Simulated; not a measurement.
# WSiH2 (triplet): from Hartree-Fock to the top rungs, def2-SVP

Aim: climb from Hartree-Fock through coupled cluster and multireference methods for WSiH2 (triplet) at one geometry and basis, and see what each rung misses.

Method: def2-SVP, core rule «outside noble gas», up to 9 orbitals frozen; program: unnamed code, Gaussian basis.

To be run: UHF; CCSD(T) on ROHF; CCSD(T) on UHF; CISD as a restricted active space (open shells left free, so some higher excitations enter); CCSDT(Q) on ROHF; CCSDT(Q) on UHF; CASSCF and NEVPT2, 10 electrons in 10 orbitals.

25 further runs of the same task are left out: 3 for a known fault of the program, 5 that didn't finish, 17 set aside as unsound or not needed. Runs told in other sessions of the task aren't counted.

## Step 1: The geometry

The geometry is a PBE0/def2-TZVP stationary point (not a proven minimum). No spin-orbit coupling is included. Elements past krypton take def2 core potentials.

4 atoms, charge 0, spin multiplicity 3.

Atoms are counted from 1 here; the program's logs count them from 0.

Bond lengths: W1–Si2 2.316 Å, Si2–H3 1.493 Å, Si2–H4 1.493 Å. Angles: W1–Si2–H3 125.6°, W1–Si2–H4 125.6°, H3–Si2–H4 108.9°.

Geometry (Å):

```xyz
4
charge 0, multiplicity 3
W     0.0000    0.0000    0.3341
Si    0.0000    0.0000   -1.9823
H     0.0000    1.2147   -2.8510
H     0.0000   -1.2147   -2.8510
```

In the tables R marks a restricted open-shell determinant and U an unrestricted one; 'frontier' is the active space of 10 electrons in 10 orbitals; energies count from the table's Hartree-Fock row.

## Step 2: UHF

Input file in.yaml:

```yaml
crystal:
  periodic: [false, false, false]
  atoms:
    - {symbol: W, position_ang: [0.000000, 0.000000, 0.334101]}
    - {symbol: Si, position_ang: [0.000000, 0.000000, -1.982302]}
    - {symbol: H, position_ang: [0.000000, 1.214653, -2.851003]}
    - {symbol: H, position_ang: [0.000000, -1.214653, -2.851003]}
basis:
  gaussian: {orbitals: def2-SVP}
magnetization: {spin_polarized: true, initial_magnetization: 2}
hamiltonian: {xc: hf}
output: {orbitals: {seedname: orbitals}}
```

The run is started by

```
> dft run in.yaml --threads 1 --pin off --events-out ev --progress --plain --max-ram 2393MiB
```

The log of the run, cut to the lines that bear on the results:

```text
Functional definition: HF
  name "HF"
  cite "Fock, Z. Phys. 61, 126 (1930) doi:10.1007/BF01340294"
  parent pbe
[...]
587 factors; integrals over basis functions are off by at most 1.2e-3 eV
[...]
mean field -9694.33217101 eV, -356.2601362302 hartree, gradient 4.6e-6 eV, S^2 3.603033; 18 other end points of the search recorded, 0 dependent functions left out
reference -9694.33217101 eV, -356.2601362302 hartree; 16, 14 occupied and 44, 46 virtual orbitals, 587 factors
Total energy: -9694.33217101 eV, -356.2601362302 hartree
```

Wall time 8 s (1 thread of Arm Neoverse V2, shared host).

From the report: ⟨S²⟩ of the determinant 3.603 (pure triplet: 2.00). The determinant of HF (⟨S²⟩ 3.60) is far from a pure spin state, so its energy mixes those of several spin states; that is harmless only where they are near-degenerate.

## Step 3: CCSD(T) on ROHF

Edit in.yaml of step 2 so:

```diff
@@ -9,4 +9,3 @@
   gaussian: {orbitals: def2-SVP}
-magnetization: {spin_polarized: true, initial_magnetization: 2}
-hamiltonian: {xc: hf}
-output: {orbitals: {seedname: orbitals}}
+magnetization: {spin_polarized: false, initial_magnetization: 2}
+correlation: {method: ccsd_t, electrons: outside_noble_gas}
```

The command is unchanged.

The log of the run, cut to the lines that bear on the results:

```text
Functional definition: HF
  name "HF"
  cite "Fock, Z. Phys. 61, 126 (1930) doi:10.1007/BF01340294"
  parent pbe
[...]
587 factors; integrals over basis functions are off by at most 1.2e-3 eV
[...]
mean field -9692.82937438 eV, -356.2049094728 hartree, gradient 1.5e-6 eV, S^2 2.000000; 42 other end points of the search recorded, 0 dependent functions left out
[...]
determinant -9692.82937438 eV, -356.2049094728 hartree, with singles and doubles -9700.12455189 eV, -356.4730023015 hartree
determinant -9692.81978174 eV, -356.2045569499 hartree, with singles and doubles -9700.13216614 eV, -356.4732821200 hartree
determinant -9692.47994376 eV, -356.1920681343 hartree, with singles and doubles -9699.57163181 eV, -356.4526828633 hartree
determinant -9692.44690198 eV, -356.1908538713 hartree, with singles and doubles -9699.53796331 eV, -356.4514455686 hartree
[...]
determinant -9690.17986857 eV, -356.1075419300 hartree, with singles and doubles -9696.62677882 eV, -356.3444615119 hartree
determinant -9692.82937438 eV, -356.2049094728 hartree, with singles and doubles -9700.13682441 eV, -356.4734533082 hartree
determinant -9692.81978174 eV, -356.2045569499 hartree, with singles and doubles -9700.13979719 eV, -356.4735625557 hartree
unrestricted determinant -9694.33217101 eV, -356.2601362302 hartree, S^2 3.6030
9 core orbitals not correlated: weight in the atoms' cores, before any rotation towards them, 0.999 or more for the frozen orbitals, at most 0.000 for the correlated occupied ones
reference -9692.81978174 eV, -356.2045569499 hartree; 7, 5 occupied and 44, 46 virtual orbitals, 587 factors
second order -6.46378802 eV of doubles, -0.03999448 eV of singles
cycle   1  -7.32001664 eV  change   -1.2e-6 eV  update   5.3e-6
perturbative correction -0.42822074 eV, -0.0157368219 hartree
Total energy: -9700.56801913 eV, -356.4892994217 hartree
```

Run time: 47 s. Hardware: 1 thread of Arm Neoverse V2, shared host.

From the report: correlation -7.7482 eV; T1 0.056; largest double amplitude 0.17.

## Step 4: CCSD(T) on UHF

Edit in.yaml of step 3 so:

```diff
@@ -9,3 +9,3 @@
   gaussian: {orbitals: def2-SVP}
-magnetization: {spin_polarized: false, initial_magnetization: 2}
+magnetization: {spin_polarized: true, initial_magnetization: 2}
 correlation: {method: ccsd_t, electrons: outside_noble_gas}
```

Launched as before.

The log of the run, cut to the lines that bear on the results:

```text
Functional definition: HF
  name "HF"
  cite "Fock, Z. Phys. 61, 126 (1930) doi:10.1007/BF01340294"
  parent pbe
[...]
587 factors; integrals over basis functions are off by at most 1.2e-3 eV
[...]
mean field -9694.33217101 eV, -356.2601362302 hartree, gradient 1.2e-6 eV, S^2 3.603033; 44 other end points of the search recorded, 0 dependent functions left out
determinant -9694.33217101 eV, -356.2601362302 hartree, with singles and doubles -9700.45249098 eV, -356.4850538407 hartree
determinant -9694.24178783 eV, -356.2568147098 hartree, with singles and doubles -9700.36904279 eV, -356.4819871762 hartree
determinant -9693.96853060 eV, -356.2467726917 hartree, with singles and doubles -9700.20030839 eV, -356.4757863015 hartree
determinant -9693.91117747 eV, -356.2446650029 hartree, with singles and doubles -9700.17605826 eV, -356.4748951254 hartree
[...]
determinant -9693.54106866 eV, -356.2310637550 hartree, with singles and doubles -9700.42021406 eV, -356.4838676858 hartree
determinant -9693.50585712 eV, -356.2297697548 hartree, with singles and doubles -9700.49290142 eV, -356.4865388971 hartree
9 core orbitals not correlated: weight in the atoms' cores, before any rotation towards them, 0.999 or more for the frozen orbitals, at most 0.000 for the correlated occupied ones
reference -9693.91117747 eV, -356.2446650029 hartree; 7, 5 occupied and 44, 46 virtual orbitals, 587 factors
second order -4.99728633 eV of doubles, -0.00000000 eV of singles
cycle   1  -6.53513108 eV  change    1.2e-6 eV  update   5.7e-6
[...]
cycle   7  -6.53511275 eV  change    1.7e-6 eV  update   7.5e-7
perturbative correction -0.68878812 eV, -0.0253124966 hartree
WARN: the results are in doubt because among natural orbitals the method converges to other amplitudes
Total energy: -9701.13507834 eV, -356.5101384633 hartree
In doubt: among natural orbitals the method converges to other amplitudes
```

Wall time 64 s (1 thread of Arm Neoverse V2, shared host).

From the report: ⟨S²⟩ of the determinant 3.765 (pure triplet: 2.00); correlation -7.2239 eV; T1 0.070; largest double amplitude 0.32. The determinant of CCSD(T) (⟨S²⟩ 3.76) is far from a pure spin state, so its energy mixes those of several spin states; high orders of coupled cluster remove much of that, low ones don't. Mind the lines of doubt at the end of the log.

## Step 5: CISD as a restricted active space (open shells left free, so some higher excitations enter)

Edit in.yaml of step 4 so:

```diff
@@ -9,3 +9,3 @@
   gaussian: {orbitals: def2-SVP}
-magnetization: {spin_polarized: true, initial_magnetization: 2}
-correlation: {method: ccsd_t, electrons: outside_noble_gas}
+magnetization: {spin_polarized: false, initial_magnetization: 2}
+correlation: {active_space: {ras: {orbitals: [5, 2, 44], electrons: 12, max_holes: 2, max_particles: 2}, fixed_orbitals: true}}
```

Launched as before.

The log of the run, cut to the lines that bear on the results:

```text
Functional definition: HF
  name "HF"
  cite "Fock, Z. Phys. 61, 126 (1930) doi:10.1007/BF01340294"
  parent pbe
[...]
587 factors; integrals over basis functions are off by at most 1.2e-3 eV
[...]
mean field -9692.82937438 eV, -356.2049094728 hartree, gradient 1.5e-6 eV, S^2 2.000000; 24 other end points of the search recorded, 0 dependent functions left out
reference -9692.82937438 eV, -356.2049094728 hartree; 16, 14 occupied and 44, 46 virtual orbitals, 587 factors
state -9699.19998265 eV, -356.4390250083 hartree
Total energy: -9699.19998265 eV, -356.4390250083 hartree
```

It took 15 s on 1 thread of Arm Neoverse V2, shared host.

From the report: 111,118 determinants.

## Step 6: CCSDT(Q) on ROHF

Edit in.yaml of step 5 so:

```diff
@@ -10,2 +10,2 @@
 magnetization: {spin_polarized: false, initial_magnetization: 2}
-correlation: {active_space: {ras: {orbitals: [5, 2, 44], electrons: 12, max_holes: 2, max_particles: 2}, fixed_orbitals: true}}
+correlation: {method: ccsdt_q, electrons: outside_noble_gas}
```

Launched as before.

The log of the run, cut to the lines that bear on the results:

```text
Functional definition: HF
  name "HF"
  cite "Fock, Z. Phys. 61, 126 (1930) doi:10.1007/BF01340294"
  parent pbe
[...]
1034 factors; integrals over basis functions are off by at most 2.0e-7 eV
[...]
mean field -9692.82939834 eV, -356.2049103533 hartree, gradient 1.7e-6 eV, S^2 2.000000; 43 other end points of the search recorded, 0 dependent functions left out
[...]
determinant -9692.82939834 eV, -356.2049103533 hartree, with singles and doubles -9700.12455677 eV, -356.4730024806 hartree
determinant -9692.81980602 eV, -356.2045578418 hartree, with singles and doubles -9700.13217078 eV, -356.4732822904 hartree
determinant -9692.47997137 eV, -356.1920691490 hartree, with singles and doubles -9699.57164220 eV, -356.4526832450 hartree
determinant -9692.44692895 eV, -356.1908548624 hartree, with singles and doubles -9699.53797327 eV, -356.4514459347 hartree
[...]
determinant -9690.17990250 eV, -356.1075431772 hartree, with singles and doubles -9696.62679855 eV, -356.3444622369 hartree
determinant -9692.82939834 eV, -356.2049103533 hartree, with singles and doubles -9700.13682849 eV, -356.4734534582 hartree
determinant -9692.81980602 eV, -356.2045578418 hartree, with singles and doubles -9700.13979837 eV, -356.4735625991 hartree
[...]
unrestricted determinant -9694.33219736 eV, -356.2601371987 hartree, S^2 3.6030
9 core orbitals not correlated: weight in the atoms' cores, before any rotation towards them, 0.999 or more for the frozen orbitals, at most 0.000 for the correlated occupied ones
reference -9692.81980602 eV, -356.2045578418 hartree; 7, 5 occupied and 44, 46 virtual orbitals, 1034 factors
second order -6.46381452 eV of doubles, -0.03999445 eV of singles
cycle   1  -6.74858034 eV  change   -2.4e-1 eV  update   1.4e-1
[...]
cycle  15  -7.82311656 eV  change   -3.3e-7 eV  update   9.6e-7
perturbative correction -0.05817651 eV, -0.0021379474 hartree
Total energy: -9700.70109909 eV, -356.4941900203 hartree
```

Run time: 5.7 min. Hardware: 1 thread of Arm Neoverse V2, shared host; peak memory 1.4 GiB.

From the report: correlation -7.8813 eV; T1 0.053; largest double amplitude 0.27.

## Step 7: CCSDT(Q) on UHF

Edit in.yaml of step 6 so:

```diff
@@ -9,3 +9,3 @@
   gaussian: {orbitals: def2-SVP}
-magnetization: {spin_polarized: false, initial_magnetization: 2}
+magnetization: {spin_polarized: true, initial_magnetization: 2}
 correlation: {method: ccsdt_q, electrons: outside_noble_gas}
```

Launched as before.

The log of the run, cut to the lines that bear on the results:

```text
Functional definition: HF
  name "HF"
  cite "Fock, Z. Phys. 61, 126 (1930) doi:10.1007/BF01340294"
  parent pbe
[...]
1034 factors; integrals over basis functions are off by at most 2.0e-7 eV
[...]
mean field -9694.33219736 eV, -356.2601371987 hartree, gradient 1.6e-6 eV, S^2 3.603034; 33 other end points of the search recorded, 0 dependent functions left out
determinant -9694.33219736 eV, -356.2601371987 hartree, with singles and doubles -9700.45249139 eV, -356.4850538558 hartree
determinant -9694.24181387 eV, -356.2568156666 hartree, with singles and doubles -9700.36904422 eV, -356.4819872288 hartree
determinant -9693.96855520 eV, -356.2467735955 hartree, with singles and doubles -9700.20031269 eV, -356.4757864594 hartree
determinant -9693.91120453 eV, -356.2446659974 hartree, with singles and doubles -9700.17605807 eV, -356.4748951184 hartree
[...]
determinant -9693.54109671 eV, -356.2310647860 hartree, with singles and doubles -9700.42021000 eV, -356.4838675366 hartree
determinant -9693.50588668 eV, -356.2297708410 hartree, with singles and doubles -9700.49290299 eV, -356.4865389546 hartree
[...]
9 core orbitals not correlated: weight in the atoms' cores, before any rotation towards them, 0.999 or more for the frozen orbitals, at most 0.000 for the correlated occupied ones
reference -9693.91120453 eV, -356.2446659974 hartree; 7, 5 occupied and 44, 46 virtual orbitals, 1034 factors
second order -4.99729059 eV of doubles, -0.00000000 eV of singles
cycle   1  -5.54922811 eV  change   -5.5e-1 eV  update   1.2e-1
[...]
cycle  12  -7.74343537 eV  change   -1.4e-7 eV  update   5.8e-8
perturbative correction -0.14768792 eV, -0.0054274310 hartree
WARN: the results are in doubt because among natural orbitals the method converges to other amplitudes
Total energy: -9701.80232782 eV, -356.5346594295 hartree
In doubt: among natural orbitals the method converges to other amplitudes
```

It took 5.1 min on 1 thread of Arm Neoverse V2, shared host; peak memory 1.1 GiB.

From the report: ⟨S²⟩ of the determinant 3.765 (pure triplet: 2.00); correlation -7.8911 eV; T1 0.125; largest double amplitude 0.80. The determinant of CCSDT(Q) (⟨S²⟩ 3.76) is far from a pure spin state, so its energy mixes those of several spin states; high orders of coupled cluster remove much of that, low ones don't. Mind the lines of doubt at the end of the log.

## Step 8: CASSCF and NEVPT2, 10 electrons in 10 orbitals

Edit in.yaml of step 7 so:

```diff
@@ -9,3 +9,3 @@
   gaussian: {orbitals: def2-SVP}
-magnetization: {spin_polarized: true, initial_magnetization: 2}
-correlation: {method: ccsdt_q, electrons: outside_noble_gas}
+magnetization: {spin_polarized: false, initial_magnetization: 2}
+correlation: {method: sc_nevpt2, electrons: outside_noble_gas, active_space: {window: {electrons: 10, orbitals: 10}}}
```

Same command.

The log of the run, cut to the lines that bear on the results:

```text
Functional definition: HF
  name "HF"
  cite "Fock, Z. Phys. 61, 126 (1930) doi:10.1007/BF01340294"
  parent pbe
[...]
587 factors; integrals over basis functions are off by at most 1.2e-3 eV
[...]
mean field -9692.82937438 eV, -356.2049094728 hartree, gradient 1.5e-6 eV, S^2 2.000000; 24 other end points of the search recorded, 0 dependent functions left out
reference -9692.82937438 eV, -356.2049094728 hartree; 16, 14 occupied and 44, 46 virtual orbitals, 587 factors
state -9695.45232770 eV, -356.3013012293 hartree
state -9695.45232770 eV, -356.3013012293 hartree; corrected -9699.39334937 eV, -356.4461311045 hartree
Total energy: -9699.39334937 eV, -356.4461311045 hartree
```

It took 89 s on 1 thread of Arm Neoverse V2, shared host.

From the report: 31,752 determinants; active occupations 1.98, 1.95, 1.80, 1.75, 1.00, 1.00, 0.24, 0.19, 0.06, 0.02.

## Step 9: All levels against the top one

No level here is safe as a reference; RCCSDT(Q) serves as a yardstick only. Rows without a time are mean-field rows or come out of runs for another level: lower rungs of the coupled-cluster runs, CASSCF and MRCISD of the multireference runs, or the Hartree-Fock search.

```tsv
method	energy from the lowest ROHF (kJ/mol)	from RCCSDT(Q) (kJ/mol)	time
ROHF	0.0	+759.5	
RMP2	-626.6	+132.9	
UMP2	-586.5	+173.0	
CISD	-614.7	+144.8	15 s
RCCSD	-705.3	+54.2	
UCCSD	-734.9	+24.6	
RCCSD(T)	-746.7	+12.8	47 s
UCCSD(T)	-801.4	-41.9	64 s
RCCSDT	-753.9	+5.6	
UCCSDT	-851.5	-92.0	
RCCSDT(Q)	-759.5	0	5.7 min
UCCSDT(Q)	-865.8	-106.3	5.1 min
CASSCF frontier	-253.1	+506.4	
NEVPT2 frontier	-633.3	+126.2	89 s
```

Among the levels timed on like hardware and quicker than the yardstick, those that no quicker one beats, quickest first: CISD (15 s, +144.8 kJ/mol); RCCSD(T) (47 s, +12.8 kJ/mol).

Left out of the table: UHF (another determinant or state than the rows shown).

The ROHF row is the lowest such solution found; the determinant under the restricted MP2 and coupled-cluster rows lies 0.01 eV higher.

The program flags UCCSD(T), UCCSDT(Q) as in doubt (see the logs), so read those rows with care; the flags are other amplitudes.

With the free atoms at the same levels and basis (separate runs), the atomisation energy is 7.822 eV at RCCSDT(Q), 7.686 eV at RCCSD(T), 4.137 eV at ROHF.

## Step 10: Outcome

| quantity | value |
| --- | --- |
| RCCSDT(Q) from the ROHF energy | -7.8717 eV |
| RMP2 from RCCSDT(Q) | +132.9 kJ/mol |
| UMP2 from RCCSDT(Q) | +173.0 kJ/mol |
| RCCSD from RCCSDT(Q) | +54.2 kJ/mol |
| RCCSD(T) from RCCSDT(Q) | +12.8 kJ/mol |
| UCCSD(T) from RCCSDT(Q) | -41.9 kJ/mol |
| UCCSDT(Q) from RCCSDT(Q) | -106.3 kJ/mol |
| NEVPT2 frontier from RCCSDT(Q) | +126.2 kJ/mol |
| T1 diagnostic | 0.056 |

**Reading.** RCCSD(T) misses by +12.8 kJ/mol, 1.7 % of the correlation energy. CCSD(T) misses by +12.8 kJ/mol on the restricted determinant and by -41.9 kJ/mol on the unrestricted one; the two need not hold the same state or core. Coupled cluster took another determinant than the lowest Hartree-Fock one. Warnings: spin contamination; coupled cluster took another determinant than the lowest; large T1 diagnostic.

The restricted and unrestricted ladders end 1.10 eV apart at CCSDT(Q), which points to two states or an unsound top rung; rows of one don't measure the error of the other.

With open shells the CI space here admits some higher excitations, so it is larger than plain CISD.
